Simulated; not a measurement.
# The cluster Al4O6: one molecule under many settings

How do the results and run time of the cluster Al4O6 respond when the settings are drawn wide?

Method: the settings change from run to run; program: unnamed code, Gaussian basis.

**1. The molecule**

The structure was relaxed beforehand with r2SCAN-D4/def2-SVP.

10 atoms, charge 0, spin multiplicity 1.

Atoms are counted from 1 here; the program's logs count them from 0.

Bond lengths: Al1–O6 1.738 Å, Al1–O9 1.738 Å, Al1–O10 1.738 Å, Al2–O5 1.738 Å, Al2–O8 1.738 Å, Al2–O9 1.738 Å, Al3–O7 1.738 Å, Al3–O8 1.738 Å, Al3–O10 1.738 Å, Al4–O5 1.738 Å, Al4–O6 1.738 Å, Al4–O7 1.738 Å. Angles: O6–Al1–O9 113.3°, O6–Al1–O10 113.3°, O9–Al1–O10 113.3°, O5–Al2–O8 113.3°, O5–Al2–O9 113.3°, O8–Al2–O9 113.3°, O7–Al3–O8 113.3°, O7–Al3–O10 113.3°, O8–Al3–O10 113.3°, O5–Al4–O6 113.3°, O5–Al4–O7 113.3°, O6–Al4–O7 113.3°, Al2–O5–Al4 101.1°, Al1–O6–Al4 101.0°, Al3–O7–Al4 101.0°, Al2–O8–Al3 101.0°, Al1–O9–Al2 101.0°, Al1–O10–Al3 101.0°.

**2. r2SCAN/def2-mTZVPP**

Options: charge +1, multiplicity 2, restricted open-shell orbitals, atoms shaken by 0.03 Å, D3(BJ) with three-body dispersion.

Contents of in.yaml:

```yaml
crystal:
  periodic: [false, false, false]
  atoms:
    - {symbol: Al, position_ang: [0.662061, -0.951496, 1.099961]}
    - {symbol: Al, position_ang: [-1.565271, 0.425578, 0.541183]}
    - {symbol: Al, position_ang: [0.927594, 1.376430, -0.183591]}
    - {symbol: Al, position_ang: [-0.105892, -0.818941, -1.426742]}
    - {symbol: O, position_ang: [-1.746996, -0.397683, -1.026206]}
    - {symbol: O, position_ang: [0.597163, -1.962978, -0.393373]}
    - {symbol: O, position_ang: [0.888925, 0.590133, -1.781990]}
    - {symbol: O, position_ang: [-0.589623, 1.950257, 0.345606]}
    - {symbol: O, position_ang: [-0.904161, -0.617421, 1.760733]}
    - {symbol: O, position_ang: [1.707114, 0.363900, 0.963637]}
basis:
  gaussian: {orbitals: def2-mTZVPP}
total_charge: 1
magnetization: {spin_polarized: false, initial_magnetization: 1}
hamiltonian: {xc: {name: r2SCAN}, dispersion: d3bjatm}
```

Command:

```sh
> dft run in.yaml --threads 4 --pin off --events-out ev --progress --plain --max-ram 8704MiB
```

Standard output:

```text
Functional definition: r2SCAN
  name "r2SCAN"
  cite "Furness, Kaplan, Ning, Perdew & Sun, J. Phys. Chem. Lett. 11, 8208 (2020) doi:10.1021/acs.jpclett.0c02405"
  cite "Furness, Kaplan, Ning, Perdew & Sun, J. Phys. Chem. Lett. 11, 9248 (2020) doi:10.1021/acs.jpclett.0c03077"
  parent r2scan
  parameter k0 = 0.174
  parameter k1 = 0.065
  parameter a1 = 4.9479
  exchange = r2scan_x(k0 = k0, k1 = k1, a1 = a1)
  correlation = r2scan_c
1830 factors; their error is unknown
mean field evaluation 1: about -38629.9967 eV, gradient 1.6e2 eV
mean field evaluation 2: about -38407.5774 eV, gradient 3.2e2 eV
mean field evaluation 4: about -38662.8570 eV, gradient 6.6e1 eV
mean field evaluation 8: about -38668.1727 eV, gradient 3.7e1 eV
mean field evaluation 16: about -38670.8563 eV, gradient 1.5e1 eV
mean field evaluation 32: about -38671.4267 eV, gradient 2.0e-4 eV
mean field evaluation 64: about -38671.3599 eV, gradient 1.5e0 eV
mean field evaluation 96: about -38671.3190 eV, gradient 4.4e-1 eV
mean field evaluation 128: about -38613.3315 eV, gradient 1.4e2 eV
mean field -38671.42669768 eV, -1421.1487187052 hartree, gradient 2.7e-6 eV, S^2 0.750000; 10 other end points of the search recorded, 0 dependent functions left out
reference -38671.42672494 eV, -1421.1487197070 hartree; 50, 49 occupied and 182, 183 virtual orbitals, 1830 factors
Total energy: -38671.53292020 eV, -1421.1526223110 hartree
```

Wall time 2.6 min (4 threads of Arm Neoverse V2, shared host); peak memory 1.1 GiB.

**3. LC-wPBE/def2-mTZVPP**

Contents of in.yaml:

```yaml
crystal:
  periodic: [false, false, false]
  atoms:
    - {symbol: Al, position_ang: [0.684824, -0.995878, 1.112904]}
    - {symbol: Al, position_ang: [-1.495455, 0.447855, 0.512468]}
    - {symbol: Al, position_ang: [0.936859, 1.336305, -0.189413]}
    - {symbol: Al, position_ang: [-0.126299, -0.788228, -1.435969]}
    - {symbol: O, position_ang: [-1.755394, -0.368595, -0.999599]}
    - {symbol: O, position_ang: [0.604549, -1.931221, -0.349726]}
    - {symbol: O, position_ang: [0.877466, 0.593210, -1.759378]}
    - {symbol: O, position_ang: [-0.604578, 1.931199, 0.349652]}
    - {symbol: O, position_ang: [-0.877329, -0.593197, 1.759369]}
    - {symbol: O, position_ang: [1.755368, 0.368552, 0.999703]}
basis:
  gaussian: {orbitals: def2-mTZVPP}
hamiltonian: {xc: {name: LC-wPBE}}
scf: {omitted_lower_state_checks: [starts]}
output: {forces: true}
```

Launched as before.

Standard output, cut to the lines that bear on the results:

```text
Functional definition: LC-wPBE
  name "LC-wPBE"
  cite "Vydrov & Scuseria, J. Chem. Phys. 125, 234109 (2006) doi:10.1063/1.2409292"
  cite "Heyd & Scuseria, J. Chem. Phys. 120, 7274 (2004) doi:10.1063/1.1668634"
  cite "Ernzerhof & Perdew, J. Chem. Phys. 109, 3313 (1998) doi:10.1063/1.476928"
  cite "Perdew, Burke & Ernzerhof, Phys. Rev. Lett. 77, 3865 (1996) doi:10.1103/PhysRevLett.77.3865"
  parent pbe
[...]
1830 factors; their error is unknown
774 factors; integrals over basis functions are off by at most 5.4e-6 eV
[...]
mean field -38671.95967380 eV, -1421.1683052164 hartree, gradient 1.3e-5 eV, S^2 0.000000; 0 other end points of the search recorded, 0 dependent functions left out
[...]
reference -38671.95967381 eV, -1421.1683052168 hartree; 50, 50 occupied and 182, 182 virtual orbitals, 1830 factors
Total energy: -38671.95967381 eV, -1421.1683052168 hartree
Atom 0 at     0.684824    -0.995878     1.112904 Å, force    -0.001867     0.003792    -0.004306 eV/Å
Atom 1 at    -1.495455     0.447855     0.512468 Å, force     0.006390    -0.002840    -0.001621 eV/Å
Atom 2 at     0.936859     1.336305    -0.189413 Å, force    -0.002894    -0.004710     0.001160 eV/Å
Atom 3 at    -0.126299    -0.788228    -1.435969 Å, force     0.000273     0.002265     0.004887 eV/Å
Atom 4 at    -1.755394    -0.368595    -0.999599 Å, force     0.476603     0.100825     0.271368 eV/Å
Atom 5 at     0.604549    -1.931221    -0.349726 Å, force    -0.164070     0.525323     0.095697 eV/Å
Atom 6 at     0.877466     0.593210    -1.759378 Å, force    -0.239000    -0.161072     0.478283 eV/Å
Atom 7 at    -0.604578     1.931199     0.349652 Å, force     0.164167    -0.524755    -0.095229 eV/Å
Atom 8 at    -0.877329    -0.593197     1.759369 Å, force     0.237300     0.161617    -0.478295 eV/Å
Atom 9 at     1.755368     0.368552     0.999703 Å, force    -0.476903    -0.100444    -0.271944 eV/Å
Dipole moment:    -0.000189     0.000121    -0.000006 e Å
Checks for a lower state left out: starts
```

Wall time 5.5 s (4 threads of Arm Neoverse V2, shared host); peak memory 0.75 GiB.

Largest force 0.559 eV/Å, dipole 0.00 D.

**4. r2SCAN0/aug-cc-pVDZ**

Options: charge -1, multiplicity 2, restricted open-shell orbitals, D4 dispersion, relativity set to none.

in.yaml, as its differences from that of step 3:

```diff
@@ -14,5 +14,6 @@
 basis:
-  gaussian: {orbitals: def2-mTZVPP}
-hamiltonian: {xc: {name: LC-wPBE}}
-scf: {omitted_lower_state_checks: [starts]}
+  gaussian: {orbitals: aug-cc-pVDZ}
+total_charge: -1
+magnetization: {spin_polarized: false, initial_magnetization: 1}
+hamiltonian: {xc: {name: r2SCAN0}, dispersion: d4, pseudopotentials: {relativity: none}}
 output: {forces: true}
```

Launched as before.

Standard output, cut to the lines that bear on the results:

```text
Functional definition: r2SCAN0
  name "r2SCAN0"
  cite "Bursch, Neugebauer, Ehlert & Grimme, J. Chem. Phys. 156, 134105 (2022) doi:10.1063/5.0086040"
  cite "Furness, Kaplan, Ning, Perdew & Sun, J. Phys. Chem. Lett. 11, 8208 (2020) doi:10.1021/acs.jpclett.0c02405"
  cite "Furness, Kaplan, Ning, Perdew & Sun, J. Phys. Chem. Lett. 11, 9248 (2020) doi:10.1021/acs.jpclett.0c03077"
  parent r2scan
[...]
2406 factors; integrals over basis functions are off by at most 6.0e-5 eV
[...]
mean field -38675.33147530 eV, -1421.2922166362 hartree, gradient 3.1e-5 eV, S^2 0.750000; 2 other end points of the search recorded, 0 dependent functions left out
[...]
reference -38675.33154086 eV, -1421.2922190452 hartree; 51, 50 occupied and 195, 196 virtual orbitals, 2406 factors
Total energy: -38675.48497493 eV, -1421.2978576435 hartree
Atom 0 at     0.684824    -0.995878     1.112904 Å, force     0.394283    -0.572405     0.639614 eV/Å
Atom 1 at    -1.495455     0.447855     0.512468 Å, force    -0.859740     0.256561     0.295217 eV/Å
Atom 2 at     0.936859     1.336305    -0.189413 Å, force     0.538975     0.768530    -0.108394 eV/Å
Atom 3 at    -0.126299    -0.788228    -1.435969 Å, force    -0.072944    -0.453586    -0.825785 eV/Å
Atom 4 at    -1.755394    -0.368595    -0.999599 Å, force    -0.324259    -0.067724    -0.185201 eV/Å
Atom 5 at     0.604549    -1.931221    -0.349726 Å, force     0.111857    -0.356036    -0.063993 eV/Å
Atom 6 at     0.877466     0.593210    -1.759378 Å, force     0.161539     0.109536    -0.324697 eV/Å
Atom 7 at    -0.604578     1.931199     0.349652 Å, force    -0.111273     0.356706     0.064197 eV/Å
Atom 8 at    -0.877329    -0.593197     1.759369 Å, force    -0.162720    -0.109310     0.324713 eV/Å
Atom 9 at     1.755368     0.368552     0.999703 Å, force     0.324282     0.067729     0.184329 eV/Å
Dipole moment:     0.000140    -0.000016    -0.000157 e Å
```

Run time: 45 s. Hardware: 4 threads of Arm Neoverse V2, shared host; peak memory 1.8 GiB.

Largest force 0.945 eV/Å.

**5. PBE0/ANO-RCC-VTZP**

This run has a grid of angular degree 11, D3(BJ) with three-body dispersion.

in.yaml, as its differences from that of step 4:

```diff
@@ -14,6 +14,4 @@
 basis:
-  gaussian: {orbitals: aug-cc-pVDZ}
-total_charge: -1
-magnetization: {spin_polarized: false, initial_magnetization: 1}
-hamiltonian: {xc: {name: r2SCAN0}, dispersion: d4, pseudopotentials: {relativity: none}}
+  gaussian: {orbitals: ANO-RCC-VTZP, final_grid: {core_spheres: 5, valence_spheres: 4, degree: 11}}
+hamiltonian: {xc: {name: PBE0}, dispersion: d3bjatm}
 output: {forces: true}
```

Same command.

Standard output, cut to the lines that bear on the results:

```text
Functional definition: PBE0
  name "PBE0"
  cite "Adamo & Barone, J. Chem. Phys. 110, 6158 (1999) doi:10.1063/1.478522"
  cite "Perdew, Burke & Ernzerhof, Phys. Rev. Lett. 77, 3865 (1996) doi:10.1103/PhysRevLett.77.3865"
  parent pbe
[...]
2804 factors; their error is unknown
[...]
mean field -38722.29240531 eV, -1423.0179989828 hartree, gradient 4.3e-5 eV, S^2 0.000000; 0 other end points of the search recorded, 0 dependent functions left out
[...]
reference -38722.29246177 eV, -1423.0180010574 hartree; 50, 50 occupied and 266, 266 virtual orbitals, 2804 factors
Total energy: -38722.66901935 eV, -1423.0318392935 hartree
Relativity: scalar
Atom 0 at     0.684824    -0.995878     1.112904 Å, force    -0.098379     0.144691    -0.161499 eV/Å
Atom 1 at    -1.495455     0.447855     0.512468 Å, force     0.217919    -0.066475    -0.074133 eV/Å
Atom 2 at     0.936859     1.336305    -0.189413 Å, force    -0.135135    -0.193483     0.027981 eV/Å
Atom 3 at    -0.126299    -0.788228    -1.435969 Å, force     0.017962     0.113523     0.207662 eV/Å
Atom 4 at    -1.755394    -0.368595    -0.999599 Å, force     0.526000     0.111382     0.299539 eV/Å
Atom 5 at     0.604549    -1.931221    -0.349726 Å, force    -0.181073     0.579909     0.105747 eV/Å
Atom 6 at     0.877466     0.593210    -1.759378 Å, force    -0.263916    -0.177737     0.527938 eV/Å
Atom 7 at    -0.604578     1.931199     0.349652 Å, force     0.181228    -0.579300    -0.105039 eV/Å
Atom 8 at    -0.877329    -0.593197     1.759369 Å, force     0.261744     0.178481    -0.528053 eV/Å
Atom 9 at     1.755368     0.368552     0.999703 Å, force    -0.526351    -0.110991    -0.300144 eV/Å
Dipole moment:    -0.000182     0.000117    -0.000007 e Å
```

It took 19 s on 4 threads of Arm Neoverse V2, shared host; peak memory 1.6 GiB.

Largest force 0.617 eV/Å, dipole 0.00 D.

**6. r2SCANh/ANO-RCC-VTZP**

Options: D3(BJ) with three-body dispersion, the search for lower states set to off.

in.yaml, as its differences from that of step 5:

```diff
@@ -14,4 +14,5 @@
 basis:
-  gaussian: {orbitals: ANO-RCC-VTZP, final_grid: {core_spheres: 5, valence_spheres: 4, degree: 11}}
-hamiltonian: {xc: {name: PBE0}, dispersion: d3bjatm}
+  gaussian: {orbitals: ANO-RCC-VTZP}
+hamiltonian: {xc: {name: r2SCANh}, dispersion: d3bjatm}
+scf: {lower_state_search: off}
 output: {forces: true}
```

Launched as before.

Standard output, cut to the lines that bear on the results:

```text
Functional definition: r2SCANh
  name "r2SCANh"
  cite "Bursch, Neugebauer, Ehlert & Grimme, J. Chem. Phys. 156, 134105 (2022) doi:10.1063/5.0086040"
  cite "Furness, Kaplan, Ning, Perdew & Sun, J. Phys. Chem. Lett. 11, 8208 (2020) doi:10.1021/acs.jpclett.0c02405"
  cite "Furness, Kaplan, Ning, Perdew & Sun, J. Phys. Chem. Lett. 11, 9248 (2020) doi:10.1021/acs.jpclett.0c03077"
  parent r2scan
[...]
2692 factors; their error is unknown
[...]
mean field -38738.15671264 eV, -1423.6010015237 hartree, gradient 8.4e-6 eV, S^2 0.000000; 0 other end points of the search recorded, 0 dependent functions left out
[...]
reference -38738.15673614 eV, -1423.6010023875 hartree; 50, 50 occupied and 266, 266 virtual orbitals, 2692 factors
Total energy: -38738.27627748 eV, -1423.6053954508 hartree
Relativity: scalar
[...]
Atom 1 at    -1.495455     0.447855     0.512468 Å, force     0.233730    -0.070905    -0.079557 eV/Å
Atom 2 at     0.936859     1.336305    -0.189413 Å, force    -0.145358    -0.207912     0.029933 eV/Å
Atom 3 at    -0.126299    -0.788228    -1.435969 Å, force     0.019493     0.122136     0.223244 eV/Å
Atom 4 at    -1.755394    -0.368595    -0.999599 Å, force     0.452461     0.095738     0.257630 eV/Å
Atom 5 at     0.604549    -1.931221    -0.349726 Å, force    -0.155781     0.498775     0.090872 eV/Å
Atom 6 at     0.877466     0.593210    -1.759378 Å, force    -0.226924    -0.152918     0.454095 eV/Å
Atom 7 at    -0.604578     1.931199     0.349652 Å, force     0.155866    -0.498220    -0.090407 eV/Å
Atom 8 at    -0.877329    -0.593197     1.759369 Å, force     0.225265     0.153457    -0.454113 eV/Å
Atom 9 at     1.755368     0.368552     0.999703 Å, force    -0.452766    -0.095368    -0.258180 eV/Å
Dipole moment:    -0.000181     0.000117    -0.000007 e Å
Checks for a lower state left out: stability, starts, cluster_reference, orbital_swaps, neighbouring_geometries, increment
```

Run time: 25 s. Hardware: 4 threads of Arm Neoverse V2, shared host; peak memory 1.6 GiB.

Largest force 0.530 eV/Å, dipole 0.00 D.

**7. revPBE/def2-mTZVPP**

in.yaml, as its differences from that of step 6:

```diff
@@ -14,5 +14,5 @@
 basis:
-  gaussian: {orbitals: ANO-RCC-VTZP}
-hamiltonian: {xc: {name: r2SCANh}, dispersion: d3bjatm}
-scf: {lower_state_search: off}
+  gaussian: {orbitals: def2-mTZVPP}
+hamiltonian: {xc: {name: revPBE}}
+scf: {omitted_lower_state_checks: [starts]}
 output: {forces: true}
```

Same command.

Standard output, cut to the lines that bear on the results:

```text
Functional definition: revPBE
  name "revPBE"
  cite "Zhang & Yang, Phys. Rev. Lett. 80, 890 (1998) doi:10.1103/PhysRevLett.80.890"
  cite "Perdew, Burke & Ernzerhof, Phys. Rev. Lett. 77, 3865 (1996) doi:10.1103/PhysRevLett.77.3865"
[...]
1830 factors; their error is unknown
[...]
mean field -38678.19554171 eV, -1421.3974691352 hartree, gradient 3.8e-5 eV, S^2 0.000000; 0 other end points of the search recorded, 0 dependent functions left out
[...]
reference -38678.19561125 eV, -1421.3974716907 hartree; 50, 50 occupied and 182, 182 virtual orbitals, 1830 factors
Total energy: -38678.19561125 eV, -1421.3974716907 hartree
Atom 0 at     0.684824    -0.995878     1.112904 Å, force     0.082036    -0.118221     0.131907 eV/Å
Atom 1 at    -1.495455     0.447855     0.512468 Å, force    -0.176904     0.052100     0.061145 eV/Å
Atom 2 at     0.936859     1.336305    -0.189413 Å, force     0.111753     0.158905    -0.022096 eV/Å
Atom 3 at    -0.126299    -0.788228    -1.435969 Å, force    -0.015202    -0.094102    -0.170944 eV/Å
Atom 4 at    -1.755394    -0.368595    -0.999599 Å, force    -0.502332    -0.104866    -0.286052 eV/Å
Atom 5 at     0.604549    -1.931221    -0.349726 Å, force     0.173039    -0.551691    -0.099344 eV/Å
Atom 6 at     0.877466     0.593210    -1.759378 Å, force     0.250426     0.169711    -0.502891 eV/Å
Atom 7 at    -0.604578     1.931199     0.349652 Å, force    -0.172920     0.552202     0.099778 eV/Å
Atom 8 at    -0.877329    -0.593197     1.759369 Å, force    -0.251915    -0.169161     0.502848 eV/Å
Atom 9 at     1.755368     0.368552     0.999703 Å, force     0.502020     0.105122     0.285649 eV/Å
Dipole moment:    -0.000164     0.000104    -0.000004 e Å
Checks for a lower state left out: starts
```

Wall time 4 s (4 threads of Arm Neoverse V2, shared host).

Largest force 0.588 eV/Å, dipole 0.00 D.

**8. wB97/cc-pVTZ-DK**

in.yaml, as its differences from that of step 7:

```diff
@@ -14,4 +14,4 @@
 basis:
-  gaussian: {orbitals: def2-mTZVPP}
-hamiltonian: {xc: {name: revPBE}}
+  gaussian: {orbitals: cc-pVTZ-DK}
+hamiltonian: {xc: {name: wB97}}
 scf: {omitted_lower_state_checks: [starts]}
```

The command is unchanged.

Standard output, cut to the lines that bear on the results:

```text
Functional definition: wB97
  name "wB97"
  cite "Chai & Head-Gordon, J. Chem. Phys. 128, 084106 (2008) doi:10.1063/1.2834918"
  cite "Becke, J. Chem. Phys. 107, 8554 (1997) doi:10.1063/1.475007"
[...]
  # The coefficients of nought are those of the uniform gas.
[...]
      + integral(e_c_pw_opposite_spin*poly(b97_u_opposite, 1, cos1, cos2, cos3, cos4))
[...]
2082 factors; their error is unknown
638 factors; integrals over basis functions are off by at most 1.3e-5 eV
[...]
mean field -38743.06240790 eV, -1423.7812824996 hartree, gradient 5.2e-5 eV, S^2 0.000000; 0 other end points of the search recorded, 0 dependent functions left out
[...]
reference -38743.06239169 eV, -1423.7812819039 hartree; 50, 50 occupied and 266, 266 virtual orbitals, 2082 factors
Total energy: -38743.06239169 eV, -1423.7812819039 hartree
Relativity: scalar
Atom 0 at     0.684824    -0.995878     1.112904 Å, force     0.135128    -0.195449     0.218305 eV/Å
Atom 1 at    -1.495455     0.447855     0.512468 Å, force    -0.292770     0.086770     0.100901 eV/Å
Atom 2 at     0.936859     1.336305    -0.189413 Å, force     0.184501     0.262599    -0.036745 eV/Å
Atom 3 at    -0.126299    -0.788228    -1.435969 Å, force    -0.024975    -0.155392    -0.282361 eV/Å
Atom 4 at    -1.755394    -0.368595    -0.999599 Å, force     0.273395     0.058145     0.155650 eV/Å
Atom 5 at     0.604549    -1.931221    -0.349726 Å, force    -0.094091     0.301778     0.055225 eV/Å
Atom 6 at     0.877466     0.593210    -1.759378 Å, force    -0.137430    -0.092409     0.274628 eV/Å
Atom 7 at    -0.604578     1.931199     0.349652 Å, force     0.094190    -0.301217    -0.054761 eV/Å
Atom 8 at    -0.877329    -0.593197     1.759369 Å, force     0.135747     0.092951    -0.274633 eV/Å
Atom 9 at     1.755368     0.368552     0.999703 Å, force    -0.273695    -0.057777    -0.156208 eV/Å
Dipole moment:    -0.000189     0.000122    -0.000009 e Å
Checks for a lower state left out: starts
```

It took 20 s on 4 threads of Arm Neoverse V2, shared host; peak memory 1.2 GiB.

Largest force 0.323 eV/Å, dipole 0.00 D.

**9. The runs in one table**

```csv
level,charge,multiplicity,geometry,functions,energy (eV),time
r2SCAN/def2-mTZVPP,1,2,shaken,232,-38671.533,2.6 min
LC-wPBE/def2-mTZVPP,0,1,relaxed,232,-38671.960,5.5 s
r2SCAN0/aug-cc-pVDZ,-1,2,relaxed,246,-38675.485,45 s
PBE0/ANO-RCC-VTZP,0,1,relaxed,316,-38722.669,19 s
r2SCANh/ANO-RCC-VTZP,0,1,relaxed,316,-38738.276,25 s
revPBE/def2-mTZVPP,0,1,relaxed,232,-38678.196,4 s
wB97/cc-pVTZ-DK,0,1,relaxed,316,-38743.062,20 s
```

**10. Summary of results**

| quantity | value |
| --- | --- |
| runs | 7 |
| quickest | revPBE/def2-mTZVPP, 4 s |
| slowest | r2SCAN/def2-mTZVPP, 2.6 min |
| spread of total energies, same state and geometry | 71.1 eV |
| dipole, same state and geometry | 0.00 to 0.00 D |

What this shows: Run time spans a factor of 39, from revPBE/def2-mTZVPP to r2SCAN/def2-mTZVPP. The jobs differ in tasks and options as well as level. Total energies at one charge and spin differ by 71 eV between levels, so only differences within one level mean anything. Some of these runs are scalar-relativistic and others not, which shifts the totals of all-electron atoms past neon by eV; core potentials, where a basis has them, take the core out of the total altogether. At the r2SCAN-D4/def2-SVP geometry and in the same state, runs without warnings or point charges leave forces up to 0.62 eV/Å (PBE0/ANO-RCC-VTZP).
